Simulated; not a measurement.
**C2H9AlN2: a spread of methods and bases**

Aim: run C2H9AlN2 under a spread of inputs, and see what each costs and gives.

Program: an electronic-structure code, Gaussian basis. Level of theory: the settings change from run to run. These are calculated values, not measurements.

## Step 1: The molecule

The geometry comes from an earlier relaxation with PBE0-D4 in a triple-zeta def2 set; it is a stationary point, not always the lowest conformer.

SMILES `C[N](C)[AlH][NH2]`, 14 atoms, charge 0, spin multiplicity 1.

Atoms are counted from 1 here; the program's logs count them from 0.

Bond lengths: C1–N2 1.440 Å, C1–H6 1.093 Å, C1–H7 1.100 Å, C1–H8 1.100 Å, N2–C3 1.441 Å, N2–Al4 1.775 Å, C3–H9 1.093 Å, C3–H10 1.100 Å, C3–H11 1.100 Å, Al4–N5 1.770 Å, Al4–H12 1.580 Å, N5–H13 1.006 Å, N5–H14 1.007 Å. Angles: N2–C1–H6 111.1°, N2–C1–H7 111.8°, N2–C1–H8 111.8°, H6–C1–H7 107.4°, H6–C1–H8 107.4°, H7–C1–H8 107.0°, C1–N2–C3 112.4°, C1–N2–Al4 124.9°, C3–N2–Al4 122.7°, N2–C3–H9 110.8°, N2–C3–H10 111.8°, N2–C3–H11 111.8°, H9–C3–H10 107.6°, H9–C3–H11 107.6°, H10–C3–H11 107.1°, N2–Al4–N5 120.5°, N2–Al4–H12 119.2°, N5–Al4–H12 120.3° and more.

As a file:

```mol
C2H9AlN2
  3D, bonds by distance, orders not assigned

 14 13  0  0  0  0  0  0  0  0999 V2000
   -0.2089    1.0327   -1.0539 C   0  0
   -0.3358   -0.1741   -0.2791 N   0  0
   -1.3351   -1.0659   -0.8112 C   0  0
    0.6114   -0.5534    1.1734 Al  0  0
    1.8183    0.5895    1.7818 N   0  0
    0.5557    1.6914   -0.6346 H   0  0
   -1.1515    1.5995   -1.0850 H   0  0
    0.0742    0.8207   -2.0958 H   0  0
   -1.4071   -1.9731   -0.2054 H   0  0
   -1.1017   -1.3717   -1.8421 H   0  0
   -2.3311   -0.5986   -0.8306 H   0  0
    0.3660   -1.9249    1.9187 H   0  0
    2.0548    1.4867    1.3926 H   0  0
    2.3778    0.4118    2.5999 H   0  0
  1  2  8  0
  2  3  8  0
  2  4  8  0
  4  5  8  0
  1  6  8  0
  1  7  8  0
  1  8  8  0
  3  9  8  0
  3 10  8  0
  3 11  8  0
  4 12  8  0
  5 13  8  0
  5 14  8  0
M  END
```

## Step 2: HF/aug-pcseg-2

Set apart from the defaults: finite nuclei.

Contents of in.yaml:

```yaml
crystal:
  periodic: [false, false, false]
  atoms:
    - {symbol: C, position_ang: [-0.208911, 1.032685, -1.053857]}
    - {symbol: N, position_ang: [-0.335756, -0.174069, -0.279092]}
    - {symbol: C, position_ang: [-1.335076, -1.065869, -0.811242]}
    - {symbol: Al, position_ang: [0.611379, -0.553364, 1.173399]}
    - {symbol: N, position_ang: [1.818335, 0.589518, 1.781834]}
    - {symbol: H, position_ang: [0.555714, 1.691429, -0.634566]}
    - {symbol: H, position_ang: [-1.151545, 1.599493, -1.084984]}
    - {symbol: H, position_ang: [0.074170, 0.820714, -2.095816]}
    - {symbol: H, position_ang: [-1.407107, -1.973075, -0.205413]}
    - {symbol: H, position_ang: [-1.101659, -1.371693, -1.842114]}
    - {symbol: H, position_ang: [-2.331072, -0.598557, -0.830574]}
    - {symbol: H, position_ang: [0.366016, -1.924888, 1.918688]}
    - {symbol: H, position_ang: [2.054818, 1.486658, 1.392560]}
    - {symbol: H, position_ang: [2.377795, 0.411820, 2.599877]}
basis:
  gaussian: {orbitals: aug-pcseg-2, nuclear_model: gaussian}
hamiltonian: {xc: {name: HF}}
```

Run with:

```bash
$ dft run in.yaml --threads 4 --pin off --events-out ev --progress --plain --max-ram 10444MiB
```

Log:

```text
Functional definition: HF
  name "HF"
  cite "Fock, Z. Phys. 61, 126 (1930) doi:10.1007/BF01340294"
  parent pbe
  exchange = exact_x
  correlation = 0
1970 factors; their error is unknown
mean field evaluation 1: about -11745.8571 eV, gradient 5.5e1 eV
mean field evaluation 2: about -11750.6694 eV, gradient 3.3e1 eV
mean field evaluation 4: about -11752.9615 eV, gradient 1.3e0 eV
mean field evaluation 8: about -11752.9669 eV, gradient 3.2e-2 eV
mean field -11753.20986776 eV, -431.9224960286 hartree, gradient 6.1e-5 eV, S^2 0.000000; 0 other end points of the search recorded, 0 dependent functions left out
reference -11753.20986776 eV, -431.9224960286 hartree; 24, 24 occupied and 417, 417 virtual orbitals, 1970 factors
Total energy: -11753.20986776 eV, -431.9224960286 hartree
```

Wall time 2.8 s (4 threads of INTEL XEON PLATINUM 8581C at 2.30GHz, shared host); peak memory 1.3 GiB.

## Step 3: r2SCANh/def2-TZVPD

Options: charge +1, multiplicity 2, coordinates scaled by 1.12, D3(BJ) with three-body dispersion.

Contents of in.yaml:

```yaml
crystal:
  periodic: [false, false, false]
  atoms:
    - {symbol: C, position_ang: [-0.233980, 1.156607, -1.180320]}
    - {symbol: N, position_ang: [-0.376047, -0.194957, -0.312583]}
    - {symbol: C, position_ang: [-1.495285, -1.193773, -0.908591]}
    - {symbol: Al, position_ang: [0.684744, -0.619767, 1.314207]}
    - {symbol: N, position_ang: [2.036535, 0.660260, 1.995654]}
    - {symbol: H, position_ang: [0.622399, 1.894400, -0.710714]}
    - {symbol: H, position_ang: [-1.289731, 1.791432, -1.215182]}
    - {symbol: H, position_ang: [0.083070, 0.919200, -2.347314]}
    - {symbol: H, position_ang: [-1.575960, -2.209844, -0.230062]}
    - {symbol: H, position_ang: [-1.233858, -1.536296, -2.063168]}
    - {symbol: H, position_ang: [-2.610801, -0.670384, -0.930243]}
    - {symbol: H, position_ang: [0.409938, -2.155875, 2.148930]}
    - {symbol: H, position_ang: [2.301396, 1.665057, 1.559667]}
    - {symbol: H, position_ang: [2.663130, 0.461238, 2.911862]}
basis:
  gaussian: {orbitals: def2-TZVPD}
total_charge: 1
magnetization: {spin_polarized: true, initial_magnetization: 1}
hamiltonian: {xc: {name: r2SCANh}, dispersion: d3bjatm}
```

Same command.

Log (excerpt; [...] marks lines left out):

```text
Functional definition: r2SCANh
  name "r2SCANh"
  cite "Bursch, Neugebauer, Ehlert & Grimme, J. Chem. Phys. 156, 134105 (2022) doi:10.1063/5.0086040"
  cite "Furness, Kaplan, Ning, Perdew & Sun, J. Phys. Chem. Lett. 11, 8208 (2020) doi:10.1021/acs.jpclett.0c02405"
  cite "Furness, Kaplan, Ning, Perdew & Sun, J. Phys. Chem. Lett. 11, 9248 (2020) doi:10.1021/acs.jpclett.0c03077"
  parent r2scan
[...]
1429 factors; their error is unknown
[...]
mean field -11785.94114265 eV, -433.1253481947 hartree, gradient 1.5e-5 eV, S^2 0.777092; 3 other end points of the search recorded, 0 dependent functions left out
reference -11785.94116149 eV, -433.1253488869 hartree; 24, 23 occupied and 248, 249 virtual orbitals, 1429 factors
Total energy: -11786.01806120 eV, -433.1281748990 hartree
```

It took 11 s on 4 threads of INTEL XEON PLATINUM 8581C at 2.30GHz, shared host; peak memory 1.1 GiB.

⟨S²⟩ 0.777.

## Step 4: r2SCANh/aug-pcseg-2

This run has a point charge of 1.00 e beside it, D3(BJ) dispersion.

Contents of in.yaml:

```yaml
crystal:
  periodic: [false, false, false]
  atoms:
    - {symbol: C, position_ang: [-0.208911, 1.032685, -1.053857]}
    - {symbol: N, position_ang: [-0.335756, -0.174069, -0.279092]}
    - {symbol: C, position_ang: [-1.335076, -1.065869, -0.811242]}
    - {symbol: Al, position_ang: [0.611379, -0.553364, 1.173399]}
    - {symbol: N, position_ang: [1.818335, 0.589518, 1.781834]}
    - {symbol: H, position_ang: [0.555714, 1.691429, -0.634566]}
    - {symbol: H, position_ang: [-1.151545, 1.599493, -1.084984]}
    - {symbol: H, position_ang: [0.074170, 0.820714, -2.095816]}
    - {symbol: H, position_ang: [-1.407107, -1.973075, -0.205413]}
    - {symbol: H, position_ang: [-1.101659, -1.371693, -1.842114]}
    - {symbol: H, position_ang: [-2.331072, -0.598557, -0.830574]}
    - {symbol: H, position_ang: [0.366016, -1.924888, 1.918688]}
    - {symbol: H, position_ang: [2.054818, 1.486658, 1.392560]}
    - {symbol: H, position_ang: [2.377795, 0.411820, 2.599877]}
basis:
  gaussian: {orbitals: aug-pcseg-2, point_charges: [{charge: 1.00, position_ang: [6.221, -0.761, 0.850]}]}
hamiltonian: {xc: {name: r2SCANh}, dispersion: d3bj}
output: {forces: true}
```

Launched as before.

Log (excerpt; [...] marks lines left out):

```text
Warning: the engine holds no damping parameters fitted to this dispersion correction and functional, so the run takes those fitted to r2scanh beside the three-body term, which d3bj leaves out (hamiltonian.dispersion, under Limitations)
Functional definition: r2SCANh
  name "r2SCANh"
  cite "Bursch, Neugebauer, Ehlert & Grimme, J. Chem. Phys. 156, 134105 (2022) doi:10.1063/5.0086040"
  cite "Furness, Kaplan, Ning, Perdew & Sun, J. Phys. Chem. Lett. 11, 8208 (2020) doi:10.1021/acs.jpclett.0c02405"
  cite "Furness, Kaplan, Ning, Perdew & Sun, J. Phys. Chem. Lett. 11, 9248 (2020) doi:10.1021/acs.jpclett.0c03077"
  parent r2scan
[...]
1641 factors; their error is unknown
[...]
mean field -11797.68150157 eV, -433.5567984271 hartree, gradient 5.1e-5 eV, S^2 0.000000; 0 other end points of the search recorded, 0 dependent functions left out
[...]
reference -11797.68152719 eV, -433.5567993684 hartree; 24, 24 occupied and 417, 417 virtual orbitals, 1641 factors
[...]
Atom 3 at     0.611379    -0.553364     1.173399 Å, force    -0.630235    -0.219785    -0.208506 eV/Å
Atom 4 at     1.818335     0.589518     1.781834 Å, force     0.684336    -0.009952    -0.095408 eV/Å
Atom 5 at     0.555714     1.691429    -0.634566 Å, force    -0.064959    -0.024279    -0.022521 eV/Å
Atom 6 at    -1.151545     1.599493    -1.084984 Å, force     0.127062    -0.079227     0.010443 eV/Å
Atom 7 at     0.074170     0.820714    -2.095816 Å, force    -0.044058     0.011115     0.104977 eV/Å
Atom 8 at    -1.407107    -1.973075    -0.205413 Å, force    -0.006042     0.096415    -0.066379 eV/Å
Atom 9 at    -1.101659    -1.371693    -1.842114 Å, force    -0.012596     0.051631     0.122161 eV/Å
Atom 10 at    -2.331072    -0.598557    -0.830574 Å, force     0.150372    -0.043493     0.017852 eV/Å
Atom 11 at     0.366016    -1.924888     1.918688 Å, force     0.139250     0.082938    -0.012161 eV/Å
Atom 12 at     2.054818     1.486658     1.392560 Å, force    -0.106707     0.015636     0.094561 eV/Å
Atom 13 at     2.377795     0.411820     2.599877 Å, force    -0.182420     0.122668     0.068067 eV/Å
Dipole moment:    -0.249121     0.221428    -0.093035 e Å
```

Run time: 10 s. Hardware: 4 threads of INTEL XEON PLATINUM 8581C at 2.30GHz, shared host; peak memory 2.2 GiB.

Largest force 0.699 eV/Å, dipole 1.66 D.

## Step 5: PBE0/aug-cc-pVDZ

This run has multiplicity 3, high accuracy.

in.yaml, as its differences from that of step 4:

```diff
@@ -18,4 +18,5 @@
 basis:
-  gaussian: {orbitals: aug-pcseg-2, point_charges: [{charge: 1.00, position_ang: [6.221, -0.761, 0.850]}]}
-hamiltonian: {xc: {name: r2SCANh}, dispersion: d3bj}
-output: {forces: true}
+  gaussian: {orbitals: aug-cc-pVDZ}
+magnetization: {spin_polarized: true, initial_magnetization: 2}
+hamiltonian: {xc: {name: PBE0}}
+accuracy: high
```

The command is unchanged.

Log (excerpt; [...] marks lines left out):

```text
Functional definition: PBE0
  name "PBE0"
  cite "Adamo & Barone, J. Chem. Phys. 110, 6158 (1999) doi:10.1063/1.478522"
  cite "Perdew, Burke & Ernzerhof, Phys. Rev. Lett. 77, 3865 (1996) doi:10.1103/PhysRevLett.77.3865"
  parent pbe
[...]
4003 factors; integrals over basis functions are off by at most 3.6e-9 eV
[...]
mean field -11785.71700535 eV, -433.1171113006 hartree, gradient 2.1e-8 eV, S^2 2.010890; 9 other end points of the search recorded, 0 dependent functions left out
reference -11785.71701108 eV, -433.1171115111 hartree; 25, 23 occupied and 175, 177 virtual orbitals, 4003 factors
Total energy: -11785.71701108 eV, -433.1171115111 hartree
```

Run time: 36 s. Hardware: 4 threads of INTEL XEON PLATINUM 8581C at 2.30GHz, shared host; peak memory 1.7 GiB.

⟨S²⟩ 2.011.

## Step 6: rPW86-PBE/aug-cc-pVDZ

Set apart from the defaults: charge -1, multiplicity 2, restricted open-shell orbitals, atoms shaken by 0.03 Å, a point charge of 0.50 e beside it, D3(BJ) with three-body dispersion.

Contents of in.yaml:

```yaml
crystal:
  periodic: [false, false, false]
  atoms:
    - {symbol: C, position_ang: [-0.165387, 1.021571, -1.029875]}
    - {symbol: N, position_ang: [-0.374816, -0.151038, -0.307189]}
    - {symbol: C, position_ang: [-1.332425, -1.073056, -0.822382]}
    - {symbol: Al, position_ang: [0.615048, -0.561566, 1.180633]}
    - {symbol: N, position_ang: [1.833949, 0.601228, 1.776138]}
    - {symbol: H, position_ang: [0.564027, 1.693988, -0.684668]}
    - {symbol: H, position_ang: [-1.206285, 1.588499, -1.136182]}
    - {symbol: H, position_ang: [0.052523, 0.844455, -2.130763]}
    - {symbol: H, position_ang: [-1.403553, -1.965571, -0.216360]}
    - {symbol: H, position_ang: [-1.132702, -1.353976, -1.793511]}
    - {symbol: H, position_ang: [-2.322147, -0.541919, -0.847509]}
    - {symbol: H, position_ang: [0.395849, -1.910232, 1.909998]}
    - {symbol: H, position_ang: [2.053617, 1.565858, 1.393633]}
    - {symbol: H, position_ang: [2.378166, 0.437755, 2.596347]}
basis:
  gaussian: {orbitals: aug-cc-pVDZ, point_charges: [{charge: 0.50, position_ang: [5.485, 0.766, 0.162]}]}
total_charge: -1
magnetization: {spin_polarized: false, initial_magnetization: 1}
hamiltonian: {xc: {name: rPW86-PBE}, dispersion: d3bjatm}
```

The command is unchanged.

Log:

```text
Functional definition: rPW86-PBE
  name "rPW86-PBE"
  cite "Murray, Lee & Langreth, J. Chem. Theory Comput. 5, 2754 (2009) doi:10.1021/ct900365q"
  cite "Perdew, Burke & Ernzerhof, Phys. Rev. Lett. 77, 3865 (1996) doi:10.1103/PhysRevLett.77.3865"
  parent pbe
  exchange = rpw86_x
  correlation = pbe_c
1842 factors; their error is unknown
mean field evaluation 1: about -11800.5380 eV, gradient 8.9e1 eV
mean field evaluation 2: about -11679.5129 eV, gradient 2.0e2 eV
mean field evaluation 4: about -11818.4642 eV, gradient 2.5e1 eV
mean field evaluation 8: about -11819.7828 eV, gradient 2.0e-1 eV
mean field evaluation 16: about -11819.7233 eV, gradient 8.5e-4 eV
mean field evaluation 32: about -11817.9348 eV, gradient 3.8e0 eV
mean field evaluation 64: about -11784.9791 eV, gradient 5.0e1 eV
mean field -11819.72331609 eV, -434.3668201700 hartree, gradient 7.0e-5 eV, S^2 0.750000; 4 other end points of the search recorded, 0 dependent functions left out
reference -11819.72349911 eV, -434.3668268959 hartree; 25, 24 occupied and 175, 176 virtual orbitals, 1842 factors
Total energy: -11819.99975044 eV, -434.3769789452 hartree
```

Run time: 10 s. Hardware: 4 threads of INTEL XEON PLATINUM 8581C at 2.30GHz, shared host; peak memory 0.65 GiB.

(Continued in part 2 of 2.)

Hardware for the timed runs behind this: 4 threads of Intel Xeon Platinum 8581C. The machines were shared with other jobs. The program was a development build.
